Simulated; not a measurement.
# K2NbHgF6: a listed cell, distorted in several ways

How do energy, forces, pressure and gap of K2NbHgF6 change under swapped elements, distortions that keep the symmetry? Each case is one self-consistent run.

Method: DFT PBE, scalar-relativistic, plane waves, PAW.

## (1) Starting point

The structure is cubic, space group Fm-3m (No. 225). Conventional cell: a = 9.870 Å, b = 9.870 Å, c = 9.870 Å, α = 90.00°, β = 90.00°, γ = 90.00°. K (site symmetry -43m) is surrounded by 12 F at 3.52 Å. Nb (site symmetry m-3m) is surrounded by 6 F at 2.01 Å. Around Hg (site symmetry m-3m) lie 6 F at 2.92 Å. Around F (site symmetry 4mm) lie 1 Nb at 2.01 Å.

Coordinates:

```cif
data_structure
_symmetry_space_group_name_H-M 'P 1'
_symmetry_Int_Tables_number 1
_cell_length_a 6.9790
_cell_length_b 6.9790
_cell_length_c 6.9790
_cell_angle_alpha 60.000
_cell_angle_beta 60.000
_cell_angle_gamma 60.000
_cell_volume 240.36
loop_
_atom_site_label
_atom_site_type_symbol
_atom_site_fract_x
_atom_site_fract_y
_atom_site_fract_z
_atom_site_occupancy
K1 K 0.25000 0.25000 0.25000 1
K2 K 0.75000 0.75000 0.75000 1
Nb1 Nb 0.00000 0.00000 0.00000 1
Hg1 Hg 0.50000 0.50000 0.50000 1
F1 F 0.20366 0.20366 0.79634 1
F2 F 0.20366 0.79634 0.79634 1
F3 F 0.79634 0.79634 0.20366 1
F4 F 0.20366 0.79634 0.20366 1
F5 F 0.79634 0.20366 0.79634 1
F6 F 0.79634 0.20366 0.20366 1
```

The structure comes from the Materials Project (structure only).

## (2) A distortion that keeps the symmetry

The change: strain xx, yy, zz, yz, xz, xy = +1.8, +1.8, +1.8, +0.0, +0.0, +0.0 %; atoms moved by 0.06 Å root mean square, at most 0.08 Å.

The input, input.yaml:

```yaml
crystal:
  lattice:
    - [0.0, 5.0248357348, 5.0248357348]
    - [5.0248357348, 0.0, 5.0248357348]
    - [5.0248357348, 5.0248357348, 0.0]
  atoms:
    - { symbol: K, position: [0.25, 0.25, 0.25] }
    - { symbol: K, position: [0.75, 0.75, 0.75] }
    - { symbol: Nb, position: [0.0, 0.0, 0.0], spin: 1.0 }
    - { symbol: Hg, position: [0.5, 0.5, 0.5] }
    - { symbol: F, position: [0.1958108075, 0.1958108075, 0.8041891925] }
    - { symbol: F, position: [0.1958108075, 0.8041891925, 0.8041891925] }
    - { symbol: F, position: [0.8041891925, 0.8041891925, 0.1958108075] }
    - { symbol: F, position: [0.1958108075, 0.8041891925, 0.1958108075] }
    - { symbol: F, position: [0.8041891925, 0.1958108075, 0.8041891925] }
    - { symbol: F, position: [0.8041891925, 0.1958108075, 0.1958108075] }
basis:
  ecutwfc: 420
kpoints:
  mp_grid: { grid: [6, 6, 6] }
hamiltonian:
  xc: pbe
scf:
  occupations: { method: gaussian, width: 0.1 }
output:
  forces: true
  stress: true
  eigenvalues: true
  populations: true
magnetization:
  spin_polarized: true
```

The run is started by

```console
> dft run input.yaml --threads 2 --pin off --max-ram 2662MiB --backend cpu --events-out ev --progress --plain --runs-dir out
```

Output, shortened:

```text
Warning: RAYON_NUM_THREADS=2 ignored (pool sized by the plan → 2); use --threads N
[...]
Pseudopotentials: kind: paw
Pseudopotential: K, paw, valence charge 9, recommended cutoff 420 eV (normal), K.paw
Pseudopotential: Nb, paw, valence charge 13, recommended cutoff 420 eV (normal), Nb.paw
Pseudopotential: Hg, paw, valence charge 20, recommended cutoff 420 eV (normal), Hg.paw
Pseudopotential: F, paw, valence charge 7, recommended cutoff 420 eV (normal), F.paw
Functional definition: PBE
[...]
Crystal: 10 atoms, lattice volume = 253.744 Å³
Basis set: ecut = 420 eV, 4957 PW (Γ), exchange–correlation on 96×96×96 points (8 copies of the dense FFT grid, shifted against one another)
Bands: 57, of which v1, the nominal top of the filled ones, is band 47 counted from 1 (46 counted from 0)
Symmetry: 48 space group operations
Space group: Fm-3m (ITA 225), of the structure as read, at distance tolerance 6.3e-5 Å
Magnetic group: BNS 225.116 (UNI 1618), of the structure as read, at distance tolerance 6.3e-5 Å
k-points: 16 of 216
[...]
Starting moments: Σ|m| = 1 μB on 1 of 10 sites
[...]
SCF iter   1: F=—  HF=-26316.000163 eV  |F-HF|=—  |Δ(HF+E_count)|=         —  Δρ=6.82e-2 (↑6.82e-2 ↓6.49e-2)  dr2=5.59e1  dr2_m=1.20e-1  M=0.052 μB ∫|m|=0.288 μB  β_m=0.30  ethr=3.10e-3  ⟨swp⟩=11.9  Hψ=9165  notcnv=0
[...]
SCF converged after 11 iterations
Magnetization: 1.0000 μB (47.0000 up, 46.0000 down)
Absolute magnetization: 1.0306 μB (∫|ρ↑−ρ↓|, with the PAW one-centre terms)
Spin contamination: 0.0032 ħ² per cell (⟨S²⟩ above its minimum at these occupations)
[...]
Free energy (F): -26300.055190 eV
[...]
E sigma→0 (E₀):  -26300.019365 eV
Entropy (-TS):   -0.071650 eV (-7.165 meV/atom)
Fermi energy:    5.365929 eV
[...]
--- Forces (eV/Å), atoms counted from 1 ---
  atom   1  K      0.00000000    -0.00000000    -0.00000000
  atom   2  K      0.00000000     0.00000000    -0.00000000
  atom   3  Nb    -0.00000000     0.00000000     0.00000000
  atom   4  Hg     0.00000000    -0.00000000     0.00000000
  atom   5  F      0.00000000    -0.00000000     0.59607789
  atom   6  F     -0.59607789    -0.00000000    -0.00000000
  atom   7  F      0.00000000     0.00000000    -0.59607789
  atom   8  F     -0.00000000     0.59607789     0.00000000
[...]
--- Stress (GPa, compression-positive) ---
        0.692212       0.000000       0.000000
        0.000000       0.692212      -0.000000
        0.000000      -0.000000       0.692212
  P = ⅓ Tr σ = 0.6922 GPa (6.922 kbar)
--- Band table (eV; the first three rows and the last of 32) ---
[...]
--- Löwdin populations: 10 sites ---
  site symbol       q [e]    m [muB]
     0      K      8.1856     0.0252
     1      K      8.1856     0.0252
     2     Nb     11.3196     0.8115
     3     Hg     19.8398     0.0003
     4      F      7.5257     0.0142
     5      F      7.5257     0.0142
     6      F      7.5257     0.0142
     7      F      7.5257     0.0142
     8      F      7.5257     0.0142
     9      F      7.5257     0.0142
  spilling = 0.003391 (of n_electrons = 93.000000)
```

Run time: 45 s. Hardware: 2 threads of an x86-64 CPU, shared host; peak memory 0.81 GiB.

By site:

```tsv
atom	moment in the atom's sphere (μB)	Löwdin electrons
K1	0.00	8.19
K2	0.00	8.19
Nb3	0.47	11.32
Hg4	0.00	19.84
F5	0.01	7.53
F6	0.01	7.53
F7	0.01	7.53
F8	0.01	7.53
F9	0.01	7.53
F10	0.01	7.53
```

The Löwdin counts miss 0.31 of the 93 electrons, which the atomic orbitals do not span, so they are no charges.

## (3) Variant: mixing.algorithm broyden, mixing.beta 0.5

input.yaml, as its differences from that of step 2:

```diff
@@ -24,7 +24,7 @@
   occupations: { method: gaussian, width: 0.1 }
+  mixing: { algorithm: broyden, beta: 0.5 }
 output:
   forces: true
+  eigenvalues: true
   stress: true
-  eigenvalues: true
-  populations: true
 magnetization:
```

The run is started by

```console
> dft run input.yaml --threads 2 --pin off --max-ram 2662MiB --backend cpu --events-out ev --progress --plain --runs-dir out
```

Output:

```text
Warning: RAYON_NUM_THREADS=2 ignored (pool sized by the plan → 2); use --threads N
Engine: dft, x86_64-unknown-linux-gnu
Pseudopotentials: kind: paw
Pseudopotential: K, paw, valence charge 9, recommended cutoff 420 eV (normal), K.paw
Pseudopotential: Nb, paw, valence charge 13, recommended cutoff 420 eV (normal), Nb.paw
Pseudopotential: Hg, paw, valence charge 20, recommended cutoff 420 eV (normal), Hg.paw
Pseudopotential: F, paw, valence charge 7, recommended cutoff 420 eV (normal), F.paw
Functional definition: PBE
  parameter kappa = 0.804
  parameter beta = 0.06672455060314922
  exchange = pbe_x(kappa = kappa, mu = beta*pi^2/3)
  correlation = pbe_c(beta = beta)
Crystal: 10 atoms, lattice volume = 253.744 Å³
Basis set: ecut = 420 eV, 4957 PW (Γ), exchange–correlation on 96×96×96 points (8 copies of the dense FFT grid, shifted against one another)
Bands: 57, of which v1, the nominal top of the filled ones, is band 47 counted from 1 (46 counted from 0)
Symmetry: 48 space group operations
Space group: Fm-3m (ITA 225), of the structure as read, at distance tolerance 6.3e-5 Å
Magnetic group: BNS 225.116 (UNI 1618), of the structure as read, at distance tolerance 6.3e-5 Å
k-points: 16 of 216
Non-local potential: K, projectors of the file, l = 0: 3, l = 1: 2, l = 2: 2
Non-local potential: Nb, projectors of the file, l = 0: 3, l = 1: 2, l = 2: 2, l = 3: 1
Non-local potential: Hg, projectors of the file, l = 0: 3, l = 1: 2, l = 2: 2, l = 3: 1
Non-local potential: F, projectors of the file, l = 0: 2, l = 1: 2, l = 2: 1
PAW form: soft (Blöchl's): semilocal exchange-correlation on the pseudo side does not see the compensation charge
PAW one-centre angular grid: K, 110 points (default); XC on 64 Gauss nodes
PAW one-centre angular grid: Nb, 590 points (default); XC on 64 Gauss nodes
PAW one-centre angular grid: Hg, 590 points (default); XC on 64 Gauss nodes
PAW one-centre angular grid: F, 110 points (default); XC on 64 Gauss nodes
Initial density: superposition of atomic densities (chi_scale 0.1, normalization cell, long waves kept (reshape's long-wave potential 0.18 eV rms))
Starting moments: Σ|m| = 1 μB on 1 of 10 sites
Initial wavefunctions: pseudopotential atomic-orbital guess
Functional: x = pbe(κ = 0.804, μ = 0.2195149727645171), c = pbe(β = 0.06672455060314922)
SCF iter   1: F=—  HF=-26314.875880 eV  |F-HF|=—  |Δ(HF+E_count)|=         —  Δρ=6.82e-2 (↑6.82e-2 ↓6.48e-2)  dr2=5.54e1  dr2_m=1.15e-1  M=0.063 μB ∫|m|=0.321 μB  β_m=0.53  ethr=3.10e-3  ⟨swp⟩=11.9  Hψ=9165  notcnv=0
Mixer restart at iter 1: flushing history
preconditioner: auto → none  [metal: Δε(μ)=0.049 eV  Ē_g=12.648 eV  σ=0.100 eV  W_gap=0.27  n_scr=58 (ndim 8)  ℏωp=19.9 eV  f_vac=0.211  D(μ)=3.58/eV (n_scr^D=14)  sad-step TF]
SCF iter   2: F=—  HF=-26303.414385 eV  |F-HF|=—  |Δ(HF+E_count)|=    1.15e1  Δρ=2.24e-2 (↑2.24e-2 ↓1.99e-2)  dr2=1.21e1  dr2_m=3.09e-2  M=0.121 μB ∫|m|=0.203 μB  β_m=0.72  ethr=3.10e-3  ⟨swp⟩=4.7  Hψ=5831  notcnv=0  defer=76  κ⁻¹=1.0e0(r=1)
SCF iter   3: F=—  HF=-26300.197756 eV  |F-HF|=—  |Δ(HF+E_count)|=    3.22e0  Δρ=2.05e-2 (↑2.05e-2 ↓1.13e-2)  dr2=2.93e0  dr2_m=1.91e-1  M=1.000 μB ∫|m|=1.001 μB  β_m=0.50  ethr=3.10e-3  ⟨swp⟩=6.9  Hψ=6783  notcnv=0  defer=103  κ⁻¹=5.3e-1(r=2)
SCF iter   4: F=—  HF=-26300.007475 eV  |F-HF|=—  |Δ(HF+E_count)|=   1.90e-1  Δρ=8.66e-3 (↑8.66e-3 ↓5.74e-3)  dr2=2.01e-1  dr2_m=6.18e-2  M=1.000 μB ∫|m|=1.009 μB  β_m=0.72  ethr=3.10e-3  ⟨swp⟩=4.4  Hψ=3914  notcnv=0  defer=126  κ⁻¹=1.8e-2(r=3)
SCF iter   5: F=—  HF=-26300.051503 eV  |F-HF|=—  |Δ(HF+E_count)|=   4.40e-2  Δρ=1.58e-3 (↑1.58e-3 ↓1.35e-3)  dr2=8.81e-3  dr2_m=1.22e-3  M=1.000 μB ∫|m|=1.024 μB  β_m=1.00  ethr=2.16e-4  ⟨swp⟩=2.9  Hψ=3809  notcnv=0  defer=117  κ⁻¹=1.2e-3(r=4)
SCF iter   6: F=—  HF=-26300.054401 eV  |F-HF|=—  |Δ(HF+E_count)|=   2.90e-3  Δρ=5.76e-4 (↑5.76e-4 ↓3.99e-4)  dr2=1.65e-3  dr2_m=1.48e-4  M=1.000 μB ∫|m|=1.027 μB  β_m=1.00  ethr=9.48e-6  ⟨swp⟩=2.0  Hψ=3299  notcnv=0  defer=117  κ⁻¹=1.0e-4(r=5)
SCF iter   7: F=—  HF=-26300.055095 eV  |F-HF|=—  |Δ(HF+E_count)|=   6.94e-4  Δρ=1.60e-4 (↑1.48e-4 ↓1.60e-4)  dr2=1.16e-4  dr2_m=2.90e-6  M=1.000 μB ∫|m|=1.028 μB  β_m=1.00  ethr=1.77e-6  ⟨swp⟩=2.0  Hψ=2645  notcnv=0  defer=117  κ⁻¹=1.1e-5(r=6)
SCF iter   8: F=—  HF=-26300.055179 eV  |F-HF|=—  |Δ(HF+E_count)|=   8.45e-5  Δρ=3.93e-5 (↑3.79e-5 ↓3.93e-5)  dr2=7.51e-6  dr2_m=1.64e-7  M=1.000 μB ∫|m|=1.028 μB  β_m=1.00  ethr=1.25e-7  ⟨swp⟩=2.0  Hψ=2627  notcnv=0  defer=117  κ⁻¹=5.8e-7(r=7)
SCF iter   9: F=—  HF=-26300.055189 eV  |F-HF|=—  |Δ(HF+E_count)|=   9.75e-6  Δρ=7.74e-6 (↑7.12e-6 ↓7.74e-6)  dr2=2.84e-7  dr2_m=6.80e-9  M=1.000 μB ∫|m|=1.028 μB  β_m=1.00  ethr=8.07e-9  ⟨swp⟩=2.0  Hψ=3004  notcnv=0  defer=117  κ⁻¹=2.7e-8(r=8)
SCF iter  10: F=—  HF=-26300.055190 eV  |F-HF|=—  |Δ(HF+E_count)|=   3.80e-7  Δρ=1.45e-6 (↑1.45e-6 ↓1.39e-6)  dr2=8.96e-9  dr2_m=9.17e-10  M=1.000 μB ∫|m|=1.028 μB  β_m=1.00  ethr=3.05e-10  ⟨swp⟩=2.2  Hψ=2891  notcnv=0  defer=117  κ⁻¹=1.6e-9(r=8)
SCF iter  11: F=-26300.055190 eV  HF=-26300.055190 eV  |F-HF|=2.40e-9  |Δ(HF+E_count)|=   3.22e-8  Δρ=5.62e-7 (↑5.62e-7 ↓4.01e-7)  dr2=2.13e-9  dr2_m=9.44e-11  M=1.000 μB ∫|m|=1.028 μB  ethr=9.63e-12  ⟨swp⟩=15.6  Hψ=9670  notcnv=0
SCF 1 converged in 11 iterations: F = -26300.055190 eV  dr2 = 2.13e-9
this state was not tested for a lower state beside it, because the mixer in use, unlike msr1, does not test its closes by its own steps (another_mixer; see scf.mixing.algorithm and scf.lower_state_search)
SCF converged after 11 iterations
Magnetization: 1.0000 μB (47.0000 up, 46.0000 down)
Absolute magnetization: 1.0306 μB (∫|ρ↑−ρ↓|, with the PAW one-centre terms)
Spin contamination: 0.0032 ħ² per cell (⟨S²⟩ above its minimum at these occupations)
Per-site moments (μB) at R_I (Å): [(0.00320492139735957, 1.4827672900041924), (0.0032049213973594417, 1.4827672900041924), (0.4678960611668207, 0.8117316427984862), (0.002208855340878622, 1.2610130978065135), (0.012350647386381875, 0.8117316427984862), (0.012350647386381855, 0.8117316427984865), (0.012350647386381888, 0.8117316427984865), (0.012350647386381865, 0.8117316427984862), (0.012350647386381829, 0.8117316427984865), (0.012350647386381848, 0.8117316427984862)]
Free energy (F): -26300.055190 eV
Harris-Foulkes:  -26300.055190 eV  (|F-HF|=2.40e-9)
Internal energy: -26299.983539 eV  (E = F + TS)
E sigma→0 (E₀):  -26300.019364 eV
Entropy (-TS):   -0.071650 eV (-7.165 meV/atom)
Fermi energy:    5.365878 eV
--- Per-component energies (eV) ---
  E_band       = -1392.551538
  E_kinetic    = 2743.281956
  E_local      = -11626.125638  (includes V_loc(G=0)·N_el)
  E_nonlocal   = 655.238720
  E_hartree    = 4628.384934
  E_xc         = -1143.912682
  E_vxc        = -1416.359467  (∫ρ·V_xc dr)
  E_paw        = -15784.774128  (= ΣΔE_a)
  E_vpaw       = -1005.368571  (= ΣTr[D̂ρ^β])
  E_aug_tail   = 0.013287  (compensation charges beyond the density's cutoff)
  E_ewald      = -5772.089989
  E_smearing   = -0.071650  (= −TS)
  E_closure    = 0.000000  (closes the sum)
  Σ components = -26300.055190   (vs F -26300.055190, Δ=0.00e0)
--- Forces (eV/Å), atoms counted from 1 ---
  atom   1  K      0.00000000     0.00000000     0.00000000
  atom   2  K      0.00000000    -0.00000000    -0.00000000
  atom   3  Nb    -0.00000000     0.00000000     0.00000000
  atom   4  Hg     0.00000000    -0.00000000     0.00000000
  atom   5  F     -0.00000000     0.00000000     0.59606945
  atom   6  F     -0.59606945    -0.00000000     0.00000000
  atom   7  F     -0.00000000     0.00000000    -0.59606945
  atom   8  F     -0.00000000     0.59606945     0.00000000
  atom   9  F      0.00000000    -0.59606945     0.00000000
  atom  10  F      0.59606945     0.00000000    -0.00000000
  max |Σ_I F_I| component: 6.66e-16 eV/Å
--- Stress (GPa, compression-positive) ---
        0.692135       0.000000       0.000000
       -0.000000       0.692135      -0.000000
        0.000000      -0.000000       0.692135
  P = ⅓ Tr σ = 0.6921 GPa (6.921 kbar)
--- Band table (eV; the first three rows and the last of 32) ---
  k-point 0 ↑: bands = ["-109.6670", "-58.1245", "-58.1245", "-58.1245", "-52.5789", "-28.9825", "-28.9825", "-28.9825", "-27.7766", "-27.7753", "-20.1585", "-20.0772", "-20.0772", "-19.4677", "-19.4677", "-19.4677", "-11.2299", "-11.2299", "-11.2299", "-11.2178", "-11.2178", "-11.2178", "-3.1413", "-3.1413", "-2.6478", "-2.5936", "-2.5936", "-2.5936", "-1.6124", "-1.6124", "-1.6124", "-1.5714", "-1.5714", "-1.5714", "-1.4114", "-1.4114", "-1.0824", "-1.0824", "-1.0824", "-1.0556", "-1.0556", "-1.0556", "-0.6120", "-0.6120", "-0.6120", "1.6716", "5.3904", "5.3904", "5.3904", "6.2984", "7.4732", "7.4732", "7.4732", "8.4091", "8.4091", "8.8730", "9.5774"]
  k-point 1 ↑: bands = ["-109.6670", "-58.1245", "-58.1245", "-58.1245", "-52.5789", "-28.9826", "-28.9825", "-28.9825", "-27.7765", "-27.7753", "-20.1578", "-20.0775", "-20.0775", "-19.4688", "-19.4675", "-19.4675", "-11.2290", "-11.2290", "-11.2284", "-11.2184", "-11.2184", "-11.2180", "-3.1263", "-3.1263", "-2.6102", "-2.5853", "-2.5821", "-2.5821", "-1.7107", "-1.7107", "-1.6792", "-1.5913", "-1.5913", "-1.5404", "-1.4089", "-1.4089", "-1.1219", "-1.0787", "-1.0787", "-1.0783", "-0.9615", "-0.9615", "-0.6199", "-0.6199", "-0.6165", "1.7541", "5.3810", "5.3955", "5.3955", "6.1575", "7.3764", "7.3764", "7.6879", "8.5430", "8.5430", "8.6463", "9.5136"]
  k-point 2 ↑: bands = ["-109.6670", "-58.1245", "-58.1245", "-58.1245", "-52.5789", "-28.9826", "-28.9825", "-28.9825", "-27.7762", "-27.7756", "-20.1563", "-20.0779", "-20.0779", "-19.4708", "-19.4671", "-19.4671", "-11.2264", "-11.2264", "-11.2248", "-11.2203", "-11.2203", "-11.2189", "-3.0939", "-3.0939", "-2.5888", "-2.5578", "-2.5578", "-2.4981", "-1.8575", "-1.8575", "-1.7636", "-1.6457", "-1.6457", "-1.5663", "-1.3918", "-1.3918", "-1.2253", "-1.0720", "-1.0720", "-1.0700", "-0.8237", "-0.8237", "-0.6368", "-0.6368", "-0.6257", "1.9129", "5.3366", "5.4045", "5.4045", "6.0489", "7.2287", "7.2287", "7.5472", "8.7781", "8.7781", "9.2189", "9.4421"]
  k-point 15 ↓: bands = ["-109.6670", "-58.1245", "-58.1245", "-58.1245", "-51.9921", "-28.3546", "-28.3545", "-28.3545", "-27.7743", "-27.7741", "-20.1289", "-20.0563", "-20.0537", "-19.4160", "-19.4157", "-19.4157", "-11.2269", "-11.2257", "-11.2236", "-11.2174", "-11.2138", "-11.2129", "-3.1321", "-3.0433", "-2.5132", "-2.4617", "-2.4027", "-2.3767", "-1.7909", "-1.6598", "-1.6336", "-1.6270", "-1.4907", "-1.4897", "-1.3908", "-1.3354", "-1.1566", "-1.1350", "-1.0806", "-1.0611", "-1.0363", "-0.9371", "-0.5986", "-0.5941", "-0.5932", "1.8023", "6.1235", "6.1577", "6.2517", "6.3801", "6.8044", "7.0712", "8.3782", "8.4148", "8.8661", "9.2783", "9.5427"]
```

Run time: 42 s. Hardware: 2 threads of an x86-64 CPU, shared host; peak memory 0.82 GiB.

```tsv
run	ending	energy change	pressure (GPa)	gap (eV)	abs. moment (μB)	force (eV/Å)	cycles	time
step 2	converged	0	0.7	0.00	1.03	0.60	11	45 s
variant	converged	0.0 meV/atom	0.7	0.00	1.03	0.60	11	42 s
```

Energy and cycle count are those of the reference, so the change (mixing) left the result and the number of cycles as they were.

## (4) One element swapped, cell strained: F → I, first probe

Against the listed cell: I takes all sites of F, and lengths are scaled by 1.283 as a first guess of the size; strain xx, yy, zz, yz, xz, xy = -3.2, -3.2, -3.2, +0.0, +0.0, +0.0 %.

The input, input.yaml:

```yaml
crystal:
  lattice:
    - [0.0, 6.1285690896, 6.1285690896]
    - [6.1285690896, 0.0, 6.1285690896]
    - [6.1285690896, 6.1285690896, 0.0]
  atoms:
    - { symbol: K, position: [0.25, 0.25, 0.25] }
    - { symbol: K, position: [0.75, 0.75, 0.75] }
    - { symbol: Nb, position: [0.0, 0.0, 0.0] }
    - { symbol: Hg, position: [0.5, 0.5, 0.5] }
    - { symbol: I, position: [0.203659, 0.203659, 0.796341] }
    - { symbol: I, position: [0.203659, 0.796341, 0.796341] }
    - { symbol: I, position: [0.796341, 0.796341, 0.203659] }
    - { symbol: I, position: [0.203659, 0.796341, 0.203659] }
    - { symbol: I, position: [0.796341, 0.203659, 0.796341] }
    - { symbol: I, position: [0.796341, 0.203659, 0.203659] }
basis:
  ecutwfc: 420
kpoints:
  mp_grid: { grid: [4, 4, 4] }
hamiltonian:
  xc: pbe
scf:
  occupations: { method: gaussian, width: 0.1 }
output:
  forces: true
  stress: true
  eigenvalues: true
```

The run is started by

```console
> dft run input.yaml --threads 2 --pin off --max-ram 2662MiB --backend cpu --events-out ev --progress --plain --runs-dir out
```

Output, shortened:

```text
[...]
SCF converged after 10 iterations
Free energy (F): -66521.949099 eV
[...]
E sigma→0 (E₀):  -66521.922013 eV
Entropy (-TS):   -0.054170 eV (-5.417 meV/atom)
Fermi energy:    5.139202 eV
[...]
--- Forces (eV/Å), atoms counted from 1 ---
  atom   1  K     -0.00000000    -0.00000000    -0.00000000
  atom   2  K     -0.00000000    -0.00000000    -0.00000000
  atom   3  Nb    -0.00000000     0.00000000     0.00000000
  atom   4  Hg     0.00000000    -0.00000000     0.00000000
  atom   5  I      0.00000000    -0.00000000     5.02156313
  atom   6  I     -5.02156313     0.00000000    -0.00000000
  atom   7  I     -0.00000000    -0.00000000    -5.02156313
  atom   8  I      0.00000000     5.02156313    -0.00000000
[...]
--- Stress (GPa, compression-positive) ---
        8.338610       0.000000      -0.000000
        0.000000       8.338610      -0.000000
       -0.000000       0.000000       8.338610
  P = ⅓ Tr σ = 8.3386 GPa (83.386 kbar)
--- Band table (eV; the first three rows and the last of 8) ---
[...]
```

It took 20 s on 2 threads of an x86-64 CPU, shared host; peak memory 1 GiB.

## (5) One element swapped, cell strained: F → I

input.yaml, as its differences from that of step 4:

```diff
@@ -19,3 +19,3 @@
 kpoints:
-  mp_grid: { grid: [4, 4, 4] }
+  mp_grid: { grid: [6, 6, 6] }
 hamiltonian:
```

The run is started by

```console
> dft run input.yaml --threads 2 --pin off --max-ram 2662MiB --backend cpu --events-out ev --progress --plain --runs-dir out
```

Output, shortened:

```text
Warning: RAYON_NUM_THREADS=2 ignored (pool sized by the plan → 2); use --threads N
[...]
Pseudopotentials: kind: paw
Pseudopotential: K, paw, valence charge 9, recommended cutoff 420 eV (normal), K.paw
Pseudopotential: Nb, paw, valence charge 13, recommended cutoff 420 eV (normal), Nb.paw
Pseudopotential: Hg, paw, valence charge 20, recommended cutoff 420 eV (normal), Hg.paw
Pseudopotential: I, paw, valence charge 17, recommended cutoff 420 eV (normal), I.paw
Functional definition: PBE
[...]
Crystal: 10 atoms, lattice volume = 460.370 Å³
Basis set: ecut = 420 eV, 9089 PW (Γ), exchange–correlation on 120×120×120 points (8 copies of the dense FFT grid, shifted against one another)
Bands: 92, of which v1, the nominal top of the filled ones, is band 77 counted from 1 (76 counted from 0)
Symmetry: 48 space group operations
[...]
SCF converged after 10 iterations
Free energy (F): -66521.945608 eV
[...]
E sigma→0 (E₀):  -66521.917039 eV
Entropy (-TS):   -0.057137 eV (-5.714 meV/atom)
Fermi energy:    5.141077 eV
[...]
--- Forces (eV/Å), atoms counted from 1 ---
  atom   1  K      0.00000000    -0.00000000    -0.00000000
  atom   2  K      0.00000000    -0.00000000     0.00000000
  atom   3  Nb     0.00000000    -0.00000000     0.00000000
  atom   4  Hg     0.00000000     0.00000000    -0.00000000
  atom   5  I     -0.00000000    -0.00000000     5.02211935
  atom   6  I     -5.02211935     0.00000000    -0.00000000
  atom   7  I      0.00000000     0.00000000    -5.02211935
  atom   8  I      0.00000000     5.02211935    -0.00000000
[...]
--- Stress (GPa, compression-positive) ---
        8.345088      -0.000000       0.000000
        0.000000       8.345088      -0.000000
        0.000000       0.000000       8.345088
  P = ⅓ Tr σ = 8.3451 GPa (83.451 kbar)
--- Band table (eV; the first three rows and the last of 16) ---
[...]
```

It took 36 s on 2 threads of an x86-64 CPU, shared host; peak memory 1.2 GiB.

(Part 1 of 2 ends here.)
